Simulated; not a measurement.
**Ionisation energy and size from C⁴⁺ to Pb⁴⁺**

How do ionisation energy and radius run along this set of elements? Each needs two runs, the species and its ion; the difference of their energies is the Δ-SCF value.

Method: scalar-relativistic Kohn-Sham, BLYP, spin-polarised, spherical densities, finite nucleus; open shells are filled with parallel spins first. Code: a radial shooting solver on a logarithmic mesh, Libxc functionals.

**What was measured.**

From NIST Atomic Spectra Database: ionisation energy of Si⁴⁺ 166.767 eV; ionisation energy of Ge⁴⁺ 90.5 ± 0.019 eV; ionisation energy of Sn⁴⁺ 77.03 ± 0.04 eV.

How close the calculation comes is told below.

### Step 1. The system

- species: C⁴⁺, Si⁴⁺, Ge⁴⁺, Sn⁴⁺, Pb⁴⁺
- runs: 10, each species and its next ion

In the logs a row gives level, spin channel, occupation and eigenvalue; Etot, Ekin, Encl (electron-nucleus), Eh (Hartree) and Exc are energies, all in hartree; err is the last residual, it the number of iterations.

### Step 2. C⁴⁺, [He]

Input:

```text
Z 6
configuration [He]
relativity scalar-relativistic
functional b88,lyp
spin polarised
nucleus finite rms 2.4702 fm
c 137.035999084
```

Output:

```text
1s      1   1.0000         -13.16930846
1s      2   1.0000         -13.16930846
Etot -32.404634244037034
Ekin 32.385200824304576
Encl -68.27857555081567
Eh 7.038043601410847
Exc -3.5493031189367823
err 1.949715652609435e-09
it 27
```

Highest occupied level: 1s at -358.36 eV.

Radial moments (bohr):

| level | occupation | energy (eV) | <r> | outermost maximum (interpolated) | 90 % within | nodes |
| --- | --- | --- | --- | --- | --- | --- |
| 1s | 2 | -358.36 | 0.2679 | 0.173 | 0.480 | 0 |

The radial density on a logarithmic grid:

| r (bohr) | 4πr²ρ (e/bohr) |
| --- | --- |
| 0.00974 | 0.1323 |
| 0.0123 | 0.2040 |
| 0.0155 | 0.3120 |
| 0.0195 | 0.4724 |
| 0.0245 | 0.6967 |
| 0.0308 | 1.026 |
| 0.0389 | 1.481 |
| 0.0490 | 2.084 |
| 0.0618 | 2.844 |
| 0.0774 | 3.700 |
| 0.0976 | 4.632 |
| 0.123 | 5.460 |
| 0.155 | 5.970 |
| 0.196 | 5.948 |
| 0.247 | 5.279 |
| 0.309 | 4.106 |
| 0.389 | 2.658 |
| 0.491 | 1.379 |
| 0.619 | 0.5433 |
| 0.781 | 0.1521 |
| 0.977 | 0.02991 |

### Step 3. C⁵⁺, 1s1

Changes since step 2:

```diff
@@ -1,3 +1,3 @@
 Z 6
-configuration [He]
+configuration 1s1
 relativity scalar-relativistic
```

Output:

```text
1s      1   1.0000         -16.61769377
Etot -17.99286936867756
Ekin 18.010244906662344
Encl -36.01826687163769
Eh 1.8715507315868467
Exc -1.8563981352890604
err 1.6297995429815937e-09
it 18
```

E(C⁵⁺) − E(C⁴⁺) = 392.16 eV.

### Step 4. Si⁴⁺, [Ne]

Input:

```text
Z 14
configuration [Ne]
relativity scalar-relativistic
functional b88,lyp
spin polarised
nucleus finite rms 3.1224 fm
c 137.035999084
```

Output:

```text
1s      1   1.0000         -67.70700897
2s      1   1.0000          -7.06420646
2p      1   3.0000          -5.46125647
1s      2   1.0000         -67.70700897
2s      2   1.0000          -7.06420646
2p      2   3.0000          -5.46125647
Etot -286.2161155981189
Ekin 287.0018446124135
Encl -663.1086384491797
Eh 109.53042361899617
Exc -19.63974538034884
err 2.3025440695195693e-09
it 21
```

Highest occupied level: 2p at -148.61 eV.

### Step 5. Si⁵⁺, [He] 2s2 2p5

Changes since step 4:

```diff
@@ -1,3 +1,3 @@
 Z 14
-configuration [Ne]
+configuration [He] 2s2 2p5
 relativity scalar-relativistic
```

Output:

```text
1s      1   1.0000         -69.59636378
2s      1   1.0000          -8.52501585
2p      1   3.0000          -6.97662006
1s      2   1.0000         -69.53485363
2s      2   1.0000          -8.40339258
2p      2   2.0000          -6.84216804
Etot -280.0719253352319
Ekin 280.89570317049413
Encl -637.2429200302515
Eh 94.62854566598895
Exc -18.35325414146346
err 1.4771313428634003e-09
it 29
```

E(Si⁵⁺) − E(Si⁴⁺) = 167.19 eV.

### Step 6. Ge⁴⁺, [Ar] 3d10

Input:

```text
Z 32
configuration [Ar] 3d10
relativity scalar-relativistic
functional b88,lyp
spin polarised
nucleus finite rms 4.0742 fm
c 137.035999084
```

Output:

```text
1s      1   1.0000        -404.76549027
2s      1   1.0000         -52.23259030
2p      1   3.0000         -45.88539574
3s      1   1.0000          -7.98890926
3p      1   3.0000          -6.04826341
3d      1   5.0000          -2.86618136
1s      2   1.0000        -404.76549027
2s      2   1.0000         -52.23259030
2p      2   3.0000         -45.88539574
3s      2   1.0000          -7.98890926
3p      2   3.0000          -6.04826341
3d      2   5.0000          -2.86618136
Etot -2095.384944678019
Ekin 2133.4903083424088
Encl -4998.656668166791
Eh 848.4942940879218
Exc -78.71287894155893
err 2.9933266490428302e-09
it 17
```

The top filled level is 3d, -77.993 eV.

### Step 7. Ge⁵⁺, [Ar] 3d9

Changes since step 6:

```diff
@@ -1,3 +1,3 @@
 Z 32
-configuration [Ar] 3d10
+configuration [Ar] 3d9
 relativity scalar-relativistic
```

Output:

```text
1s      1   1.0000        -405.83694837
2s      1   1.0000         -53.34716683
2p      1   3.0000         -46.99419287
3s      1   1.0000          -9.01427314
3p      1   3.0000          -7.06332869
3d      1   5.0000          -3.85636431
1s      2   1.0000        -405.83686573
2s      2   1.0000         -53.31630486
2p      2   3.0000         -46.97097453
3s      2   1.0000          -8.96143345
3p      2   3.0000          -7.01133813
3d      2   4.0000          -3.80465492
Etot -2092.0566234887638
Ekin 2130.2205006039912
Encl -4964.716248883564
Eh 820.1652814561147
Exc -77.72615666530591
err 6.033414152641523e-10
it 20
```

Ionisation energy of Ge⁴⁺: 90.568 eV.

### Step 8. Sn⁴⁺, [Kr] 4d10

Input:

```text
Z 50
configuration [Kr] 4d10
relativity scalar-relativistic
functional b88,lyp
spin polarised
nucleus finite rms 4.6519 fm
c 137.035999084
```

Output:

```text
1s      1   1.0000       -1067.94198369
2s      1   1.0000        -162.55319000
2p      1   3.0000        -146.10528915
3s      1   1.0000         -32.62123598
3p      1   3.0000         -27.24618303
3d      1   5.0000         -18.96518731
4s      1   1.0000          -6.47242606
4p      1   3.0000          -4.84486770
4d      1   5.0000          -2.48153174
1s      2   1.0000       -1067.94198369
2s      2   1.0000        -162.55319000
2p      2   3.0000        -146.10528915
3s      2   1.0000         -32.62123598
3p      2   3.0000         -27.24618303
3d      2   5.0000         -18.96518731
4s      2   1.0000          -6.47242606
4p      2   3.0000          -4.84486770
4d      2   5.0000          -2.48153174
Etot -6174.242686914251
Ekin 6446.388722449242
Encl -14857.304096670887
Eh 2400.9466961600083
Exc -164.27400885261528
err 2.568047524923826e-09
it 17
```

4d is the highest filled level (-67.526 eV).

### Step 9. Sn⁵⁺, [Kr] 4d9

Changes since step 8:

```diff
@@ -1,3 +1,3 @@
 Z 50
-configuration [Kr] 4d10
+configuration [Kr] 4d9
 relativity scalar-relativistic
```

Output:

```text
1s      1   1.0000       -1068.74392993
2s      1   1.0000        -163.36789552
2p      1   3.0000        -146.91871261
3s      1   1.0000         -33.41777749
3p      1   3.0000         -28.04314827
3d      1   5.0000         -19.76619143
4s      1   1.0000          -7.23385444
4p      1   3.0000          -5.59370968
4d      1   5.0000          -3.19162483
1s      2   1.0000       -1068.74387512
2s      2   1.0000        -163.35766464
2p      2   3.0000        -146.91083642
3s      2   1.0000         -33.41273878
3p      2   3.0000         -28.03740423
3d      2   5.0000         -19.75725243
4s      2   1.0000          -7.19875227
4p      2   3.0000          -5.55837505
4d      2   4.0000          -3.15803429
Etot -6171.426527426422
Ekin 6443.634923195534
Encl -14817.422596555694
Eh 2365.8352623841292
Exc -163.4741164503901
err 6.210841119502923e-09
it 16
```

Ionisation energy of Sn⁴⁺: 76.632 eV.

### Step 10. Pb⁴⁺, [Xe] 4f14 5d10

Input:

```text
Z 82
configuration [Xe] 4f14 5d10
relativity scalar-relativistic
functional b88,lyp
spin polarised
nucleus finite rms 5.5012 fm
c 137.035999084
```

Output:

```text
1s      1   1.0000       -3238.50041788
2s      1   1.0000        -580.55241815
2p      1   3.0000        -498.43371724
3s      1   1.0000        -140.51586371
3p      1   3.0000        -116.95639458
3d      1   5.0000         -92.86178352
4s      1   1.0000         -32.97806091
4p      1   3.0000         -25.25305966
4d      1   5.0000         -16.29415624
4f      1   7.0000          -6.40247188
5s      1   1.0000          -6.80747134
5p      1   3.0000          -4.66277753
5d      1   5.0000          -2.25966075
1s      2   1.0000       -3238.50041788
2s      2   1.0000        -580.55241815
2p      2   3.0000        -498.43371724
3s      2   1.0000        -140.51586371
3p      2   3.0000        -116.95639458
3d      2   5.0000         -92.86178352
4s      2   1.0000         -32.97806091
4p      2   3.0000         -25.25305966
4d      2   5.0000         -16.29415624
4f      2   7.0000          -6.40247188
5s      2   1.0000          -6.80747134
5p      2   3.0000          -4.66277753
5d      2   5.0000          -2.25966075
Etot -20873.620599098733
Ekin 23576.295431277074
Encl -51981.20416327249
Eh 7917.483705854994
Exc -386.1955729583142
err 5.4270841468537606e-09
it 15
```

Highest occupied level: 5d at -61.489 eV.

### Step 11. Pb⁵⁺, [Xe] 4f14 5d9

Changes since step 10:

```diff
@@ -1,3 +1,3 @@
 Z 82
-configuration [Xe] 4f14 5d10
+configuration [Xe] 4f14 5d9
 relativity scalar-relativistic
```

Output:

```text
1s      1   1.0000       -3239.19292378
2s      1   1.0000        -581.24919050
2p      1   3.0000        -499.13025729
3s      1   1.0000        -141.20553648
3p      1   3.0000        -117.64610234
3d      1   5.0000         -93.55310293
4s      1   1.0000         -33.66376801
4p      1   3.0000         -25.93808234
4d      1   5.0000         -16.97901758
4f      1   7.0000          -7.08652014
5s      1   1.0000          -7.47915194
5p      1   3.0000          -5.32169134
5d      1   5.0000          -2.87621492
1s      2   1.0000       -3239.19291971
2s      2   1.0000        -581.24514412
2p      2   3.0000        -499.12690979
3s      2   1.0000        -141.20389280
3p      2   3.0000        -117.64428328
3d      2   5.0000         -93.55010010
4s      2   1.0000         -33.65977008
4p      2   3.0000         -25.93434631
4d      2   5.0000         -16.97470258
4f      2   7.0000          -7.08106309
5s      2   1.0000          -7.45601499
5p      2   3.0000          -5.29437686
5d      2   4.0000          -2.84732149
Etot -20871.070385430605
Ekin 23573.825231486
Encl -51924.571957169865
Eh 7865.163783373326
Exc -385.48744312006534
err 1.0754391903207116e-08
it 15
```

E(Pb⁵⁺) − E(Pb⁴⁺) = 69.395 eV.

### Step 12. What came out

| species | configuration | Δ-SCF (eV) | NIST (eV) | −ε(HOMO) (eV) | its level | widest level | its <r> (bohr) |
| --- | --- | --- | --- | --- | --- | --- | --- |
| C⁴⁺ | [He] | 392.16 | 392.09 (theory) | 358.36 | 1s | 1s | 0.268 |
| Si⁴⁺ | [Ne] | 167.19 | 166.77 (exp.) | 148.61 | 2p | 2s | 0.565 |
| Ge⁴⁺ | [Ar] 3d10 | 90.568 | 90.50 (exp.) | 77.993 | 3d | 3d | 0.718 |
| Sn⁴⁺ | [Kr] 4d10 | 76.632 | 77.03 (exp.) | 67.526 | 4d | 4d | 1.07 |
| Pb⁴⁺ | [Xe] 4f14 5d10 | 69.395 | 68.8 (semi-emp.) | 61.489 | 5d | 5d | 1.26 |

What this shows: Reference values: NIST Atomic Spectra Database (exp. measured, semi-emp. semi-empirical, theory a theoretical value adopted there). By these runs, which need not match the measured order, C⁴⁺ holds its electron most tightly (392.16 eV) and Pb⁴⁺ least (69.395 eV); the widest outer orbital is the 5d of Pb⁴⁺. Against the measured or semi-empirical entries the Δ-SCF values err by +0.2 % on average (signed), at worst +0.9 % (Pb⁴⁺). For Si⁴⁺ the highest level isn't the widest one, so −ε(HOMO) and <r> belong to different orbitals, and Δ-SCF follows the ion's typed configuration. Open shells are spherical and high-spin; term and fine-structure splittings are not resolved. Spin-orbit splitting is averaged out at the scalar-relativistic level.

Cost: 10 timed runs behind this took 0.06 to 0.34 s of wall time each (median 0.2 s), on one thread (processor not recorded).
